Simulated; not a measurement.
# Al2N2H8: inputs that go wrong

3 inputs were typed for Al2N2H8. Each is run as it stands; the log then has to tell whether the result can be used.

Computed with an electronic-structure code, Gaussian basis. Level: the settings change from run to run.

**1. The molecule**

An earlier PBE0-D4 in a triple-zeta def2 set relaxation fixed the geometry.

SMILES `[NH2+]1[AlH2-][NH2+][AlH2-]1`, 12 atoms, charge 0, spin multiplicity 1.

Atoms are counted from 1 here; the program's logs count them from 0.

Bond lengths: N1–Al2 1.957 Å, N1–Al4 1.957 Å, N1–H5 1.014 Å, N1–H6 1.014 Å, Al2–N3 1.957 Å, Al2–H7 1.592 Å, Al2–H8 1.592 Å, N3–Al4 1.957 Å, N3–H9 1.014 Å, N3–H10 1.014 Å, Al4–H11 1.592 Å, Al4–H12 1.592 Å. Angles: Al2–N1–Al4 92.1°, Al2–N1–H5 114.4°, Al2–N1–H6 114.5°, Al4–N1–H5 114.4°, Al4–N1–H6 114.5°, H5–N1–H6 106.8°, N1–Al2–N3 87.9°, N1–Al2–H7 110.0°, N1–Al2–H8 110.0°, N3–Al2–H7 110.0°, N3–Al2–H8 110.0°, H7–Al2–H8 123.2°, Al2–N3–Al4 92.1°, Al2–N3–H9 114.4°, Al2–N3–H10 114.5°, Al4–N3–H9 114.4°, Al4–N3–H10 114.5°, H9–N3–H10 106.8° and more.

**2. Attempt 1**

in.yaml

```yaml
crystal:
  periodic: [false, false, false]
  atoms:
    - {symbol: N, position_ang: [-0.830914, 0.187007, -0.324449]}
    - {symbol: Al, position_ang: [0.630056, 0.252658, -0.660580]}
    - {symbol: N, position_ang: [0.598509, -0.188850, 0.426612]}
    - {symbol: Al, position_ang: [-0.482311, -0.299782, 0.734442]}
    - {symbol: H, position_ang: [-0.883561, -0.187711, -0.799256]}
    - {symbol: H, position_ang: [-1.003846, 0.824365, -0.640356]}
    - {symbol: H, position_ang: [0.910828, 1.166744, -0.612497]}
    - {symbol: H, position_ang: [0.844087, -0.513114, -1.442991]}
    - {symbol: H, position_ang: [1.002657, -0.931326, 0.770586]}
    - {symbol: H, position_ang: [1.048713, 0.117794, 1.013560]}
    - {symbol: H, position_ang: [-1.171201, -1.169912, 0.781152]}
    - {symbol: H, position_ang: [-0.905718, 0.447285, 1.447048]}
basis:
  gaussian: {orbitals: pcseg-2, final_grid: {core_spheres: 20, valence_spheres: 16, degree: 47}}
hamiltonian: {xc: {name: PBE}, dispersion: d3bjatm}
output: {forces: true}
```

Command:

```console
dft run in.yaml --threads 4 --pin off --events-out ev --progress --plain --max-ram 10444MiB
```

Log, cut to the lines that bear on the results:

```text
Functional definition: PBE
  name "PBE"
  cite "Perdew, Burke & Ernzerhof, Phys. Rev. Lett. 77, 3865 (1996) doi:10.1103/PhysRevLett.77.3865"
  parent pbe
[...]
1240 factors; their error is unknown
[...]
mean field -16210.00156645 eV, -595.7065700333 hartree, gradient 1.3e-5 eV, S^2 0.000000; 0 other end points of the search recorded, 0 dependent functions left out
[...]
reference -16210.00162236 eV, -595.7065720881 hartree; 24, 24 occupied and 216, 216 virtual orbitals, 1240 factors
Total energy: -16210.33111428 eV, -595.7186806926 hartree
Atom 0 at    -0.830914     0.187007    -0.324449 Å, force   -21.325308    46.679795    19.187198 eV/Å
Atom 1 at     0.630056     0.252658    -0.660580 Å, force     4.683794     7.830181   -59.318750 eV/Å
Atom 2 at     0.598509    -0.188850     0.426612 Å, force    79.499811   -26.362877    34.418916 eV/Å
Atom 3 at    -0.482311    -0.299782     0.734442 Å, force   -56.156851   -27.570177    62.482620 eV/Å
Atom 4 at    -0.883561    -0.187711    -0.799256 Å, force    -9.399302   -50.008837   -61.179382 eV/Å
Atom 5 at    -1.003846     0.824365    -0.640356 Å, force    -9.772440    28.785053   -13.078704 eV/Å
Atom 6 at     0.910828     1.166744    -0.612497 Å, force    10.772658    34.192174     0.516849 eV/Å
Atom 7 at     0.844087    -0.513114    -1.442991 Å, force     3.521671   -12.068707   -13.348926 eV/Å
Atom 8 at     1.002657    -0.931326     0.770586 Å, force     3.199813    -7.283232     1.755283 eV/Å
Atom 9 at     1.048713     0.117794     1.013560 Å, force    11.064805     9.892636    13.683363 eV/Å
Atom 10 at    -1.171201    -1.169912     0.781152 Å, force   -10.094687   -16.025786     1.724054 eV/Å
Atom 11 at    -0.905718     0.447285     1.447048 Å, force    -5.993963    11.939778    13.157480 eV/Å
Dipole moment:     0.565343    -0.051149    -0.129381 e Å
```

It took 4.2 s on 4 threads of Arm Neoverse V2, shared host.

Diagnosis: The run converged, but a converged run isn't a right one. The geometry is squeezed well below its size. The shortest distance is 0.61 Å (N1–H5), against 1.01 Å in the relaxed molecule. Its coordinates are also moved off the relaxed structure. Its energy is no property of the relaxed molecule. Fix: use the relaxed coordinates.

**3. Attempt 2**

in.yaml

```yaml
crystal:
  periodic: [false, false, false]
  atoms:
    - {symbol: N, position_ang: [-1.001254, 0.334145, -0.854554]}
    - {symbol: Al, position_ang: [0.951337, 0.336851, -0.982978]}
    - {symbol: N, position_ang: [1.001157, -0.337141, 0.853440]}
    - {symbol: Al, position_ang: [-0.951321, -0.334246, 0.983884]}
    - {symbol: H, position_ang: [-1.463817, -0.282830, -1.512546]}
    - {symbol: H, position_ang: [-1.429865, 1.246934, -0.957743]}
    - {symbol: H, position_ang: [1.492000, 1.833479, -1.028507]}
    - {symbol: H, position_ang: [1.433010, -0.795750, -1.992669]}
    - {symbol: H, position_ang: [1.426634, -1.251825, 0.952948]}
    - {symbol: H, position_ang: [1.466718, 0.275880, 1.512985]}
    - {symbol: H, position_ang: [-1.496526, -1.829018, 1.035661]}
    - {symbol: H, position_ang: [-1.428083, 0.803531, 1.990088]}
basis:
  gaussian: {orbitals: cc-pVDZ, nuclear_model: gaussian}
hamiltonian: {xc: {name: wB97M-V}, dispersion: d4}
scf: {lower_state_search: off}
output: {forces: true}
```

Launched as before.

Log:

```text
Error: invalid value for `hamiltonian.dispersion`: no damping is tabulated for this functional; type it, or the functional that lends it
```

It took 0.05 s on 4 threads of Arm Neoverse V2, shared host.

Diagnosis: The program refused the input. The dispersion term doesn't go with the functional. To mend it, leave the dispersion key out, since this functional holds its own nonlocal correlation.

**4. Attempt 3**

in.yaml

```yaml
crystal:
  periodic: [false, false, false]
  atoms:
    - {symbol: N, position_ang: [-1.109001, 0.250731, -0.894896]}
    - {symbol: Al, position_ang: [0.866636, 0.328891, -1.128122]}
    - {symbol: N, position_ang: [1.015081, -0.265735, 0.915466]}
    - {symbol: Al, position_ang: [-1.057027, -0.386652, 0.923005]}
    - {symbol: H, position_ang: [-1.541988, -0.290417, -1.511168]}
    - {symbol: H, position_ang: [-1.541580, 1.292121, -0.946152]}
    - {symbol: H, position_ang: [1.586339, 1.627250, -1.085582]}
    - {symbol: H, position_ang: [1.378009, -0.880781, -2.001257]}
    - {symbol: H, position_ang: [1.334143, -1.245707, 0.892214]}
    - {symbol: H, position_ang: [1.530533, 0.329550, 1.575225]}
    - {symbol: H, position_ang: [-1.639508, -1.772629, 1.004193]}
    - {symbol: H, position_ang: [-1.392197, 0.820292, 2.141848]}
basis:
  gaussian: {orbitals: def2-mTZVP}
total_charge: 4
hamiltonian: {xc: {name: SPW92}}
scf: {lower_state_search: full}
output: {forces: true}
```

Launched as before.

Log, cut to the lines that bear on the results:

```text
Functional definition: SPW92
  name "SPW92"
  cite "Dirac, Proc. Camb. Phil. Soc. 26, 376 (1930) doi:10.1017/S0305004100016108"
  cite "Slater, Phys. Rev. 81, 385 (1951) doi:10.1103/PhysRev.81.385"
  cite "Perdew & Wang, Phys. Rev. B 45, 13244 (1992) doi:10.1103/PhysRevB.45.13244"
[...]
1090 factors; their error is unknown
[...]
mean field -16152.27718019 eV, -593.5852379652 hartree, gradient 1.1e-5 eV, S^2 0.000000; 7 other end points of the search recorded, 0 dependent functions left out
[...]
reference -16152.27722668 eV, -593.5852396736 hartree; 22, 22 occupied and 84, 84 virtual orbitals, 1090 factors
Total energy: -16152.27722668 eV, -593.5852396736 hartree
Atom 0 at    -1.109001     0.250731    -0.894896 Å, force     3.294349     5.459190     4.360464 eV/Å
Atom 1 at     0.866636     0.328891    -1.128122 Å, force    -2.629226    -1.753491     0.871357 eV/Å
Atom 2 at     1.015081    -0.265735     0.915466 Å, force    -2.173420     0.723435    -1.656431 eV/Å
Atom 3 at    -1.057027    -0.386652     0.923005 Å, force     1.419866     2.161262    -0.515497 eV/Å
Atom 4 at    -1.541988    -0.290417    -1.511168 Å, force    -3.787558    -3.588518    -4.829093 eV/Å
Atom 5 at    -1.541580     1.292121    -0.946152 Å, force     0.113921    -1.502096    -0.299320 eV/Å
Atom 6 at     1.586339     1.627250    -1.085582 Å, force     2.110178     3.728281     0.280003 eV/Å
Atom 7 at     1.378009    -0.880781    -2.001257 Å, force     0.958620    -2.018851    -1.549753 eV/Å
Atom 8 at     1.334143    -1.245707     0.892214 Å, force     1.252281    -1.135186     0.751308 eV/Å
Atom 9 at     1.530533     0.329550     1.575225 Å, force     1.069473     0.278740     1.129650 eV/Å
Atom 10 at    -1.639508    -1.772629     1.004193 Å, force    -1.399196    -3.502212     0.204156 eV/Å
Atom 11 at    -1.392197     0.820292     2.141848 Å, force    -0.229290     1.149447     1.253155 eV/Å
Dipole moment:    -0.022016     0.152351     0.259316 e Å
```

Wall time 3.1 s (4 threads of Arm Neoverse V2, shared host).

Diagnosis: It ended without an error, which proves nothing about the input. The charge is far from anything that the molecule holds. Its coordinates are also moved off the relaxed structure. It asks for charge +4; the species has 0. Its energy belongs to another ion. Fix: type the charge that the molecule really has.

**5. How the tries ended**

```csv
attempt,level,ended,cause,time
1,PBE/pcseg-2,converged,the geometry is squeezed well below its size,4.2 s
2,wB97M-V/cc-pVDZ,refused,the dispersion term doesn't go with the functional,0.05 s
3,SPW92/def2-mTZVP,converged,the charge is far from anything that the molecule holds,3.1 s
```

**Reading.** 2 converged, 1 refused. A refusal costs next to no computing time. The dangerous case is the input that converges on a wrong geometry, charge, spin, basis or grid: often only a look at the input shows it.
